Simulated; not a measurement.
**K3BAs2: one candidate structure**

Aim: relax K3BAs2 from this start, structure listed in a database for this formula (C2/c, No. 15), and see where it ends.

Method: DFT PBE, scalar-relativistic, plane waves, PAW.

## Step 1: The structure to begin with

The structure is monoclinic, space group C2/c (No. 15). The conventional cell has a = 9.817 Å, b = 9.177 Å, c = 9.154 Å, α = 90.00°, β = 110.84°, γ = 90.00°. Around K (site symmetry 1) lie 2 B at 3.13 to 3.45 Å and 5 As at 3.42 to 3.70 Å and 2 K at 3.60 to 3.74 Å. Around K (site symmetry 2) lie 1 B at 3.30 Å and 4 As at 3.47 to 3.58 Å and 2 K at 3.60 Å. Around B (site symmetry 2) lie 2 As at 1.89 Å. As (site symmetry 1) is surrounded by 1 B at 1.89 Å.

Structure file:

```
K B As
1.0
     4.90837   -4.58843    0.00000
     4.90837    4.58843    0.00000
    -3.25611    0.00000    8.55549
K B As
6 2 4
Direct
  0.14487 0.25130 0.97983
  0.25130 0.14487 0.47983
  0.35662 0.64338 0.75000
  0.64338 0.35662 0.25000
  0.74870 0.85513 0.52017
  0.85513 0.74870 0.02017
  0.28410 0.71590 0.25000
  0.71590 0.28410 0.75000
  0.14278 0.58561 0.35349
  0.41439 0.85723 0.14651
  0.58561 0.14278 0.85349
  0.85723 0.41439 0.64651
```

## Step 2: Probe: one point at the start

Contents of input.yaml:

```yaml
crystal:
  lattice:
    - [4.908367, -4.588433, 0.0]
    - [4.908367, 4.588433, 0.0]
    - [-3.256115, 0.0, 8.555486]
  atoms:
    - { symbol: K, position: [0.144871, 0.251303, 0.979827] }
    - { symbol: K, position: [0.251303, 0.144871, 0.479827] }
    - { symbol: K, position: [0.356615, 0.643385, 0.75] }
    - { symbol: K, position: [0.643385, 0.356615, 0.25] }
    - { symbol: K, position: [0.748697, 0.855129, 0.520173] }
    - { symbol: K, position: [0.855129, 0.748697, 0.020173] }
    - { symbol: B, position: [0.284104, 0.715896, 0.25] }
    - { symbol: B, position: [0.715896, 0.284104, 0.75] }
    - { symbol: As, position: [0.142775, 0.585613, 0.35349] }
    - { symbol: As, position: [0.414387, 0.857225, 0.14651] }
    - { symbol: As, position: [0.585613, 0.142775, 0.85349] }
    - { symbol: As, position: [0.857225, 0.414387, 0.64651] }
basis:
  ecutwfc: 420
kpoints:
  mp_grid: { grid: [4, 4, 2] }
hamiltonian:
  xc: pbe
scf:
  occupations: { method: gaussian, width: 0.1 }
  lower_state_search: "off"
output:
  forces: true
  stress: true
  eigenvalues: true
```

The run is started by

```
$ dft run input.yaml --threads 1 --pin off --max-ram 2560MiB --backend cpu --events-out ev --progress --plain --runs-dir out
```

Output, cut to the lines that bear on the results:

```text
[...]
SCF converged after 7 iterations
Free energy (F): -28967.350997 eV
[...]
E sigma→0 (E₀):  -28967.350997 eV
Fermi energy:    4.879568 eV
[...]
--- Forces (eV/Å), atoms counted from 1 ---
  atom   1  K     -0.00308682    -0.00051508    -0.00072914
  atom   2  K     -0.00308682     0.00051508    -0.00072914
  atom   3  K      0.00000000     0.00139672     0.00000000
  atom   4  K      0.00000000    -0.00139672     0.00000000
  atom   5  K      0.00308682    -0.00051508     0.00072914
  atom   6  K      0.00308682     0.00051508     0.00072914
  atom   7  B      0.00000000     0.00929050     0.00000000
  atom   8  B      0.00000000    -0.00929050     0.00000000
[...]
--- Stress (GPa, compression-positive) ---
       -0.321564       0.000000       0.146628
        0.000000      -0.031944       0.000000
        0.146627       0.000000      -0.110112
  P = ⅓ Tr σ = -0.1545 GPa (-1.545 kbar)
--- Band table (eV; the first three rows and the last of 14) ---
[...]
```

Wall time 21 s (1 thread of Arm Neoverse V2, shared host); peak memory 0.69 GiB.

Read-out: pressure -0.2 GPa, largest force 0.11 eV/Å, gap on this mesh 1.30 eV. The gap decides the next run's mesh: 4×4×4 points and a smearing of 0.02 eV.

## Step 3: The relaxation

Changes to input.yaml since step 2:

```diff
@@ -21,3 +21,3 @@
 kpoints:
-  mp_grid: { grid: [4, 4, 2] }
+  mp_grid: { grid: [4, 4, 4] }
 hamiltonian:
@@ -25,4 +25,3 @@
 scf:
-  occupations: { method: gaussian, width: 0.1 }
-  lower_state_search: "off"
+  occupations: { method: gaussian, width: 0.02 }
 output:
@@ -31 +30,6 @@
   eigenvalues: true
+relax:
+  adjacent_minimum: "off"
+  f_tol: 0.01
+  max_steps: 80
+  cell: { stress_tol: 0.05 }
```

The run is started by

```
$ dft run input.yaml --threads 1 --pin off --max-ram 2560MiB --backend cpu --events-out ev --progress --plain --runs-dir out
```

Output:

```text
Warning: RAYON_NUM_THREADS=1 ignored (pool sized by the plan → 1); use --threads N
Engine: dft, aarch64-unknown-linux-gnu
Pseudopotentials: kind: paw
Pseudopotential: K, paw, valence charge 9, recommended cutoff 420 eV (normal), K.paw
Pseudopotential: B, paw, valence charge 3, recommended cutoff 420 eV (normal), B.paw
Pseudopotential: As, paw, valence charge 15, recommended cutoff 420 eV (normal), As.paw
Functional definition: PBE
  parameter kappa = 0.804
  parameter beta = 0.06672455060314922
  exchange = pbe_x(kappa = kappa, mu = beta*pi^2/3)
  correlation = pbe_c(beta = beta)
Crystal: 12 atoms, lattice volume = 385.368 Å³
Basis set: ecut = 420 eV, 7569 PW (Γ), exchange–correlation on 90×90×128 points (8 copies of the dense FFT grid, shifted against one another)
Bands: 72, of which v1, the nominal top of the filled ones, is band 60 counted from 1 (59 counted from 0)
Symmetry: 4 space group operations
Space group: C2/c (ITA 15), of the structure as read, at distance tolerance 7.3e-5 Å
k-points: 24 of 64
Non-local potential: K, projectors of the file, l = 0: 3, l = 1: 2, l = 2: 2
Non-local potential: B, projectors of the file, l = 0: 2, l = 1: 2, l = 2: 1
Non-local potential: As, projectors of the file, l = 0: 2, l = 1: 2, l = 2: 3, l = 3: 1
PAW form: soft (Blöchl's): semilocal exchange-correlation on the pseudo side does not see the compensation charge
PAW one-centre angular grid: K, 110 points (default); XC on 64 Gauss nodes
PAW one-centre angular grid: B, 110 points (default); XC on 64 Gauss nodes
PAW one-centre angular grid: As, 590 points (default); XC on 64 Gauss nodes
Initial density: superposition of atomic densities (neutral atoms: chi_scale 0, normalization atom), corrected by the library's trained network
Initial wavefunctions: pseudopotential atomic-orbital guess
Functional: x = pbe(κ = 0.804, μ = 0.2195149727645171), c = pbe(β = 0.06672455060314922)
SCF iter   1: F=—  HF=-28967.355594 eV  |F-HF|=—  |Δ(HF+E_count)|=         —  Δρ=8.92e-4  dr2=7.26e-3  ethr=1.77e-3  ⟨swp⟩=8.0  Hψ=7308  notcnv=0  defer=4
preconditioner: auto → Resta (q_TF=auto, 2.246 Å⁻¹)  ε∞=2.5  [insulator: Δε(μ)=1.285 eV  Ē_g=12.630 eV  σ=0.020 eV  W_gap=1.00  n_scr=86 (ndim 8)  ℏωp=15.6 eV  f_vac=0.089  D(μ)=0.00/eV (n_scr^D=0)  ε∞_Penn≈2.5]
SCF iter   2: F=—  HF=-28967.352041 eV  |F-HF|=—  |Δ(HF+E_count)|=   3.55e-3  Δρ=4.52e-4  dr2=1.21e-3  ethr=6.05e-6  ⟨swp⟩=2.8  Hψ=3006  notcnv=0  defer=156
SCF iter   3: F=—  HF=-28967.352430 eV  |F-HF|=—  |Δ(HF+E_count)|=   3.89e-4  Δρ=2.36e-4  dr2=3.35e-4  ethr=1.00e-6  ⟨swp⟩=2.0  Hψ=1911  notcnv=0  defer=156
SCF iter   4: F=—  HF=-28967.352796 eV  |F-HF|=—  |Δ(HF+E_count)|=   3.66e-4  Δρ=5.83e-5  dr2=2.71e-5  ethr=2.79e-7  ⟨swp⟩=2.6  Hψ=2672  notcnv=0  defer=156
SCF iter   5: F=—  HF=-28967.352844 eV  |F-HF|=—  |Δ(HF+E_count)|=   4.80e-5  Δρ=2.13e-5  dr2=4.29e-6  ethr=2.26e-8  ⟨swp⟩=2.0  Hψ=3012  notcnv=0  defer=156
SCF iter   6: F=—  HF=-28967.352853 eV  |F-HF|=—  |Δ(HF+E_count)|=   8.86e-6  Δρ=8.74e-6  dr2=5.37e-7  ethr=3.58e-9  ⟨swp⟩=2.0  Hψ=3013  notcnv=0  defer=156
SCF iter   7: F=-28967.352854 eV  HF=-28967.352854 eV  |F-HF|=9.15e-8  |Δ(HF+E_count)|=   1.17e-6  Δρ=2.80e-6  dr2=6.54e-8  ethr=8.33e-11  ⟨swp⟩=12.1  Hψ=8250  notcnv=0
SCF 1 converged in 7 iterations: F = -28967.352854 eV  dr2 = 6.54e-8
relax step   1: F+E_penalty+E_count = -28967.35285433 eV  Δ(F+E_penalty+E_count) = +0.000e0 eV  max|allowed force component| = 9.946e-2 eV/Å  Δτ_max = 0.0000 Å  P = -0.156 GPa  Ω = 385.368 Å³  (7 SCF iters, dr2 threshold 1.00e-7 eV, accepted)
Crystal: 12 atoms, lattice volume = 384.663 Å³
Basis set: ecut = 420 eV, 7545 PW (Γ), exchange–correlation on 90×90×128 points (8 copies of the dense FFT grid, shifted against one another)
Initial density: handed on by an earlier stage of this run
Initial wavefunctions: those handed on with the density
iter 1 solved again at ethr=2.24e-7 eV; its pass at ethr=3.10e-3 eV (dr2=2.69e-4 eV) is discarded
SCF iter   1: F=—  HF=-28967.354344 eV  |F-HF|=—  |Δ(HF+E_count)|=         —  Δρ=2.60e-4  dr2=3.01e-4  ethr=2.24e-7  ⟨swp⟩=3.0  Hψ=7791  notcnv=0
preconditioner: auto → Resta (q_TF=auto, 2.247 Å⁻¹)  ε∞=2.5  [insulator: Δε(μ)=1.305 eV  Ē_g=12.635 eV  σ=0.020 eV  W_gap=1.00  n_scr=86 (ndim 8)  ℏωp=15.6 eV  f_vac=0.089  D(μ)=0.00/eV (n_scr^D=0)  ε∞_Penn≈2.5]
SCF iter   2: F=—  HF=-28967.354235 eV  |F-HF|=—  |Δ(HF+E_count)|=   1.09e-4  Δρ=1.04e-4  dr2=4.62e-5  ethr=2.24e-7  ⟨swp⟩=2.0  Hψ=2050  notcnv=0
SCF iter   3: F=—  HF=-28967.354226 eV  |F-HF|=—  |Δ(HF+E_count)|=   8.81e-6  Δρ=4.82e-5  dr2=7.31e-6  ethr=3.85e-8  ⟨swp⟩=2.0  Hψ=2016  notcnv=0
SCF iter   4: F=-28967.354226 eV  HF=-28967.354226 eV  |F-HF|=2.24e-7  |Δ(HF+E_count)|=   3.27e-7  Δρ=8.19e-6  dr2=3.36e-7  ethr=5.15e-10  ⟨swp⟩=6.4  Hψ=8121  notcnv=0
SCF 2 converged in 4 iterations: F = -28967.354226 eV  dr2 = 3.36e-7
relax step   2: F+E_penalty+E_count = -28967.35422611 eV  Δ(F+E_penalty+E_count) = -1.372e-3 eV  max|allowed force component| = 3.532e-2 eV/Å  Δτ_max = 0.0029 Å  P = -0.063 GPa  Ω = 384.663 Å³  energy of the carried Pulay correction = +7.231e-5 eV  (4 SCF iters, dr2 threshold 6.18e-7 eV, accepted)
Crystal: 12 atoms, lattice volume = 384.047 Å³
Basis set: ecut = 420 eV, 7523 PW (Γ), exchange–correlation on 90×90×128 points (8 copies of the dense FFT grid, shifted against one another)
iter 1 solved again at ethr=1.25e-7 eV; its pass at ethr=3.10e-3 eV (dr2=1.50e-4 eV) is discarded
SCF iter   1: F=—  HF=-28967.354571 eV  |F-HF|=—  |Δ(HF+E_count)|=         —  Δρ=2.09e-4  dr2=1.53e-4  ethr=1.25e-7  ⟨swp⟩=3.0  Hψ=6385  notcnv=0
preconditioner: auto → Resta (q_TF=auto, 2.247 Å⁻¹)  ε∞=2.5  [insulator: Δε(μ)=1.308 eV  Ē_g=12.639 eV  σ=0.020 eV  W_gap=1.00  n_scr=86 (ndim 8)  ℏωp=15.6 eV  f_vac=0.089  D(μ)=0.00/eV (n_scr^D=0)  ε∞_Penn≈2.5]
SCF iter   2: F=—  HF=-28967.354532 eV  |F-HF|=—  |Δ(HF+E_count)|=   3.87e-5  Δρ=8.75e-5  dr2=2.36e-5  ethr=1.25e-7  ⟨swp⟩=2.0  Hψ=2047  notcnv=0
SCF iter   3: F=—  HF=-28967.354529 eV  |F-HF|=—  |Δ(HF+E_count)|=   2.77e-6  Δρ=3.20e-5  dr2=4.43e-6  ethr=1.97e-8  ⟨swp⟩=3.0  Hψ=3382  notcnv=0
SCF iter   4: F=—  HF=-28967.354529 eV  |F-HF|=—  |Δ(HF+E_count)|=   2.23e-8  Δρ=8.24e-6  dr2=3.20e-7  ethr=3.69e-9  ⟨swp⟩=2.0  Hψ=2100  notcnv=0
SCF iter   5: F=-28967.354530 eV  HF=-28967.354530 eV  |F-HF|=4.36e-8  |Δ(HF+E_count)|=   3.18e-7  Δρ=2.51e-6  dr2=3.78e-8  ethr=6.50e-11  ⟨swp⟩=8.1  Hψ=7070  notcnv=0
SCF 3 converged in 5 iterations: F = -28967.354530 eV  dr2 = 3.78e-8
relax step   3: F+E_penalty+E_count = -28967.35452962 eV  Δ(F+E_penalty+E_count) = -3.035e-4 eV  max|allowed force component| = 1.559e-3 eV/Å  Δτ_max = 0.0027 Å  P = -0.003 GPa  Ω = 384.047 Å³  energy of the carried Pulay correction = +1.356e-4 eV  (5 SCF iters, dr2 threshold 7.80e-8 eV, accepted)
Initial wavefunctions: pseudopotential atomic-orbital guess (no wavefunctions were taken with the density)
iter 1 solved again at ethr=4.62e-8 eV; its pass at ethr=3.10e-3 eV (dr2=5.54e-5 eV) is discarded
SCF iter   1: F=—  HF=-28967.354408 eV  |F-HF|=—  |Δ(HF+E_count)|=         —  Δρ=3.40e-6  dr2=3.94e-8  ethr=4.62e-8  ⟨swp⟩=4.0  Hψ=12214  notcnv=0
preconditioner: auto → Resta (q_TF=auto, 2.247 Å⁻¹)  ε∞=2.5  [insulator: Δε(μ)=1.309 eV  Ē_g=12.639 eV  σ=0.020 eV  W_gap=1.00  n_scr=86 (ndim 8)  ℏωp=15.6 eV  f_vac=0.089  D(μ)=0.00/eV (n_scr^D=0)  ε∞_Penn≈2.5]
SCF iter   2: F=—  HF=-28967.354406 eV  |F-HF|=—  |Δ(HF+E_count)|=   2.42e-6  Δρ=1.84e-6  dr2=1.65e-8  ethr=3.28e-11  ⟨swp⟩=3.0  Hψ=3306  notcnv=0
SCF iter   3: F=—  HF=-28967.354406 eV  |F-HF|=—  |Δ(HF+E_count)|=   3.82e-8  Δρ=5.87e-7  dr2=2.61e-9  ethr=1.38e-11  ⟨swp⟩=2.0  Hψ=2496  notcnv=0
SCF iter   4: F=—  HF=-28967.354406 eV  |F-HF|=—  |Δ(HF+E_count)|=   4.13e-9  Δρ=3.10e-7  dr2=8.27e-10  ethr=2.18e-12  ⟨swp⟩=2.0  Hψ=2496  notcnv=0
SCF iter   5: F=-28967.354406 eV  HF=-28967.354406 eV  |F-HF|=1.02e-10  |Δ(HF+E_count)|=  4.04e-10  Δρ=1.34e-7  dr2=9.67e-11  ethr=1.00e-12  ⟨swp⟩=3.8  Hψ=6964  notcnv=0
SCF 4 converged in 5 iterations: F = -28967.354406 eV  dr2 = 9.67e-11
relax step   4: F+E_penalty+E_count = -28967.35440569 eV  Δ(F+E_penalty+E_count) = +1.239e-4 eV  max|allowed force component| = 1.558e-3 eV/Å  Δτ_max = 0.0000 Å  P = -0.003 GPa  Ω = 384.047 Å³  stress off target by 7.85e-3 GPa  SCF on the basis re-selected at this cell (its energy is not comparable with the rows above)  (5 SCF iters)
basis re-selected at this cell: Δ(F+E_penalty+E_count) = +1.239e-4 eV, ΔP = -0.000 GPa vs the last step (what re-selecting the basis moved, of the pressure what is left beyond the Pulay correction that the steps carried, after the strain that the cell walked since its last selection, with what the two solves' SCF thresholds leave and, on support functions, any second-order correction that the steps lacked; it is no measure of the basis error at this ecutwfc). This SCF's stress stands 7.85e-3 GPa from its target on what of the cell is left free (relax.cell.stress_tol is 5.00e-2 GPa) and its largest allowed force component is 1.56e-3 eV/Å (relax.f_tol is 1.00e-2 eV/Å): within both
SCF converged after 5 iterations
Free energy (F): -28967.354406 eV
Harris-Foulkes:  -28967.354406 eV  (|F-HF|=1.02e-10)
Internal energy: -28967.354406 eV  (E = F + TS)
E sigma→0 (E₀):  -28967.354406 eV
Fermi energy:    4.907926 eV
--- Per-component energies (eV) ---
  E_band       = -1853.869047
  E_kinetic    = 2024.165411
  E_local      = -12926.142324  (includes V_loc(G=0)·N_el)
  E_nonlocal   = -2579.777900
  E_hartree    = 6129.022962
  E_xc         = -1188.813631
  E_vxc        = -1378.034759  (∫ρ·V_xc dr)
  E_paw        = -12189.891154  (= ΣΔE_a)
  E_vpaw       = 747.874627  (= ΣTr[D̂ρ^β])
  E_aug_tail   = 0.000005  (compensation charges beyond the density's cutoff)
  E_ewald      = -8235.917774
  E_smearing   = -0.000000  (= −TS)
  E_closure    = 0.000000  (closes the sum)
  Σ components = -28967.354406   (vs F -28967.354406, Δ=0.00e0)
--- Forces (eV/Å), atoms counted from 1 ---
  atom   1  K      0.00056275     0.00025996     0.00091169
  atom   2  K      0.00056275    -0.00025996     0.00091169
  atom   3  K      0.00000000    -0.00071160     0.00000000
  atom   4  K     -0.00000000     0.00071160    -0.00000000
  atom   5  K     -0.00056275     0.00025996    -0.00091169
  atom   6  K     -0.00056275    -0.00025996    -0.00091169
  atom   7  B      0.00000000    -0.00046440    -0.00000000
  atom   8  B     -0.00000000     0.00046440     0.00000000
  atom   9  As    -0.00051020     0.00096538     0.00155821
  atom  10  As     0.00051020     0.00096538    -0.00155821
  atom  11  As    -0.00051020    -0.00096538     0.00155821
  atom  12  As     0.00051020    -0.00096538    -0.00155821
  max |Σ_I F_I| component: 1.73e-18 eV/Å
--- Stress (GPa, compression-positive) ---
       -0.001231       0.000000      -0.005876
        0.000000      -0.007850      -0.000000
       -0.005876      -0.000000       0.000189
  P = ⅓ Tr σ = -0.0030 GPa (-0.030 kbar)
--- Band table (eV; the first three rows and the last of 24) ---
  k-point 0: bands = ["-29.8399", "-29.8395", "-29.8383", "-29.8379", "-29.8023", "-29.8023", "-29.8021", "-29.8021", "-29.8001", "-29.8000", "-29.7999", "-29.7998", "-29.7895", "-29.7895", "-29.7895", "-29.7895", "-29.7890", "-29.7890", "-29.7890", "-29.7890", "-26.4099", "-26.4077", "-26.3110", "-26.3106", "-26.2968", "-26.2952", "-10.0373", "-10.0082", "-9.9946", "-9.9836", "-9.9289", "-9.9096", "-9.8804", "-9.8743", "-9.8445", "-9.8061", "-9.8021", "-9.7982", "-9.7728", "-9.7697", "-9.7588", "-9.7473", "-9.7267", "-9.7234", "-6.3866", "-6.2054", "-5.4396", "-5.3830", "-0.3393", "0.1260", "1.6300", "2.1366", "2.4131", "2.4776", "2.5107", "2.5457", "3.3371", "3.5023", "3.5894", "3.8723", "5.5625", "6.4060", "6.9392", "6.9424", "7.2172", "7.5603", "7.6951", "8.0822", "8.4161", "8.4765", "8.5191", "8.6742"]
  k-point 1: bands = ["-29.8398", "-29.8396", "-29.8382", "-29.8380", "-29.8023", "-29.8023", "-29.8021", "-29.8021", "-29.8000", "-29.8000", "-29.7998", "-29.7998", "-29.7895", "-29.7895", "-29.7895", "-29.7895", "-29.7890", "-29.7890", "-29.7890", "-29.7890", "-26.4096", "-26.4081", "-26.3110", "-26.3107", "-26.2965", "-26.2953", "-10.0347", "-10.0144", "-9.9908", "-9.9803", "-9.9285", "-9.9119", "-9.8810", "-9.8748", "-9.8329", "-9.8030", "-9.8005", "-9.7937", "-9.7797", "-9.7756", "-9.7578", "-9.7453", "-9.7337", "-9.7296", "-6.3549", "-6.2260", "-5.4381", "-5.3974", "-0.2773", "0.0497", "1.7346", "2.1642", "2.3490", "2.4039", "2.4504", "2.4985", "3.4600", "3.5107", "3.5881", "3.8561", "5.8103", "6.5153", "6.6928", "6.9831", "7.1148", "7.6257", "7.8349", "8.0787", "8.2980", "8.4041", "8.4085", "8.6014"]
  k-point 2: bands = ["-29.8397", "-29.8397", "-29.8381", "-29.8381", "-29.8023", "-29.8023", "-29.8021", "-29.8021", "-29.8000", "-29.8000", "-29.7998", "-29.7998", "-29.7895", "-29.7895", "-29.7895", "-29.7895", "-29.7890", "-29.7890", "-29.7890", "-29.7890", "-26.4088", "-26.4088", "-26.3109", "-26.3109", "-26.2959", "-26.2959", "-10.0262", "-10.0262", "-9.9827", "-9.9827", "-9.9207", "-9.9207", "-9.8778", "-9.8778", "-9.8089", "-9.8089", "-9.7965", "-9.7965", "-9.7841", "-9.7841", "-9.7491", "-9.7491", "-9.7390", "-9.7390", "-6.2850", "-6.2850", "-5.4242", "-5.4242", "-0.1207", "-0.1207", "2.0120", "2.0120", "2.2694", "2.2694", "2.4672", "2.4672", "3.5300", "3.5300", "3.7336", "3.7336", "6.2829", "6.2829", "6.8103", "6.8103", "7.2417", "7.2417", "8.0893", "8.0893", "8.3368", "8.3368", "8.3507", "8.3507"]
  k-point 23: bands = ["-29.8397", "-29.8397", "-29.8381", "-29.8381", "-29.8023", "-29.8023", "-29.8021", "-29.8021", "-29.8000", "-29.8000", "-29.7998", "-29.7998", "-29.7895", "-29.7895", "-29.7895", "-29.7895", "-29.7890", "-29.7890", "-29.7890", "-29.7890", "-26.4083", "-26.4083", "-26.3081", "-26.3081", "-26.2991", "-26.2991", "-10.0497", "-10.0497", "-9.9775", "-9.9775", "-9.9156", "-9.9156", "-9.9037", "-9.9037", "-9.8185", "-9.8185", "-9.7833", "-9.7833", "-9.7681", "-9.7681", "-9.7604", "-9.7604", "-9.7272", "-9.7272", "-6.2177", "-6.2177", "-5.4287", "-5.4287", "-0.1750", "-0.1750", "2.0139", "2.0139", "2.0627", "2.0627", "2.3054", "2.3054", "3.7937", "3.7937", "4.0236", "4.0236", "6.3109", "6.3109", "6.5575", "6.5575", "7.5755", "7.5755", "7.9888", "7.9888", "8.4569", "8.4569", "8.5699", "8.5699"]
--- Relaxed structure (3 steps of the walk, 3 accepted, 1 SCFs on fresh bases) ---
  F+E_penalty+E_count = -28967.35440569 eV   max|allowed force component| = 1.558e-3 eV/Å   (the final SCF, on the basis selected at the relaxed cell)
  cell:  # Å, volume = 384.0469 Å³
    - [4.902120868530527, -4.583556902008234, 0.001184653585711955]
    - [4.902120868530527, 4.583556902008234, 0.001184653585711955]
    - [-3.249906538094618, 0.0, 8.545308267627185]
  atoms:
    - { symbol: K, position: [0.14506923716305758, 0.2509814458354432, 0.9799229491660042] }
    - { symbol: K, position: [0.25098144583544313, 0.14506923716305758, 0.47992294916600414] }
    - { symbol: K, position: [0.35631692732228715, 0.6436830726777125, 0.7499999999999999] }
    - { symbol: K, position: [0.6436830726777127, 0.35631692732228726, 0.24999999999999997] }
    - { symbol: K, position: [0.7490185541645566, 0.8549307628369422, 0.5200770508339956] }
    - { symbol: K, position: [0.8549307628369422, 0.7490185541645566, 0.020077050833995795] }
    - { symbol: B, position: [0.2836168468183017, 0.7163831531816982, 0.24999999999999997] }
    - { symbol: B, position: [0.7163831531816981, 0.28361684681830157, 0.7499999999999999] }
    - { symbol: As, position: [0.14257628862319272, 0.5864278907577324, 0.353450045341143] }
    - { symbol: As, position: [0.4135721092422677, 0.8574237113768073, 0.146549954658857] }
    - { symbol: As, position: [0.5864278907577323, 0.14257628862319266, 0.8534500453411428] }
    - { symbol: As, position: [0.8574237113768072, 0.4135721092422676, 0.6465499546588571] }
```

Wall time 2.8 min (1 thread of Arm Neoverse V2, shared host); peak memory 0.82 GiB.

Relaxation path:

| step | energy from step 1 (eV/cell) | largest force component (eV/Å) | pressure (GPa) | volume (Å³) |
| --- | --- | --- | --- | --- |
| 1 | 0.0000 | 0.0995 | -0.16 | 385.37 |
| 2 | -0.0014 | 0.0353 | -0.06 | 384.66 |
| 3 | -0.0017 | 0.0016 | 0.00 | 384.05 |
| 4 | -0.0016 | 0.0016 | 0.00 | 384.05 |

Step 1 is the start. Step 4 repeats the geometry before it on a plane-wave basis chosen anew for that cell, so its energy need not be comparable with the rows above.

Lengths and angles in the start's conventional setting:

|  | before | after | change |
| --- | --- | --- | --- |
| a (Å) | 9.817 | 9.804 | -0.1 % |
| b (Å) | 9.177 | 9.167 | -0.1 % |
| c (Å) | 9.154 | 9.142 | -0.1 % |
| β (°) | 110.84 | 110.81 | 0.0 % |
| volume (Å³/atom) | 32.11 | 32.00 | -0.3 % |
| shortest distance (Å) | 1.891 | 1.885 | -0.3 % |
| space group (0.01 Å) | C2/c | C2/c | same |

Forces and stress were held to the start's 4 operations: a distortion of lower symmetry was not tested.

(Continued in part 2 of 2.)
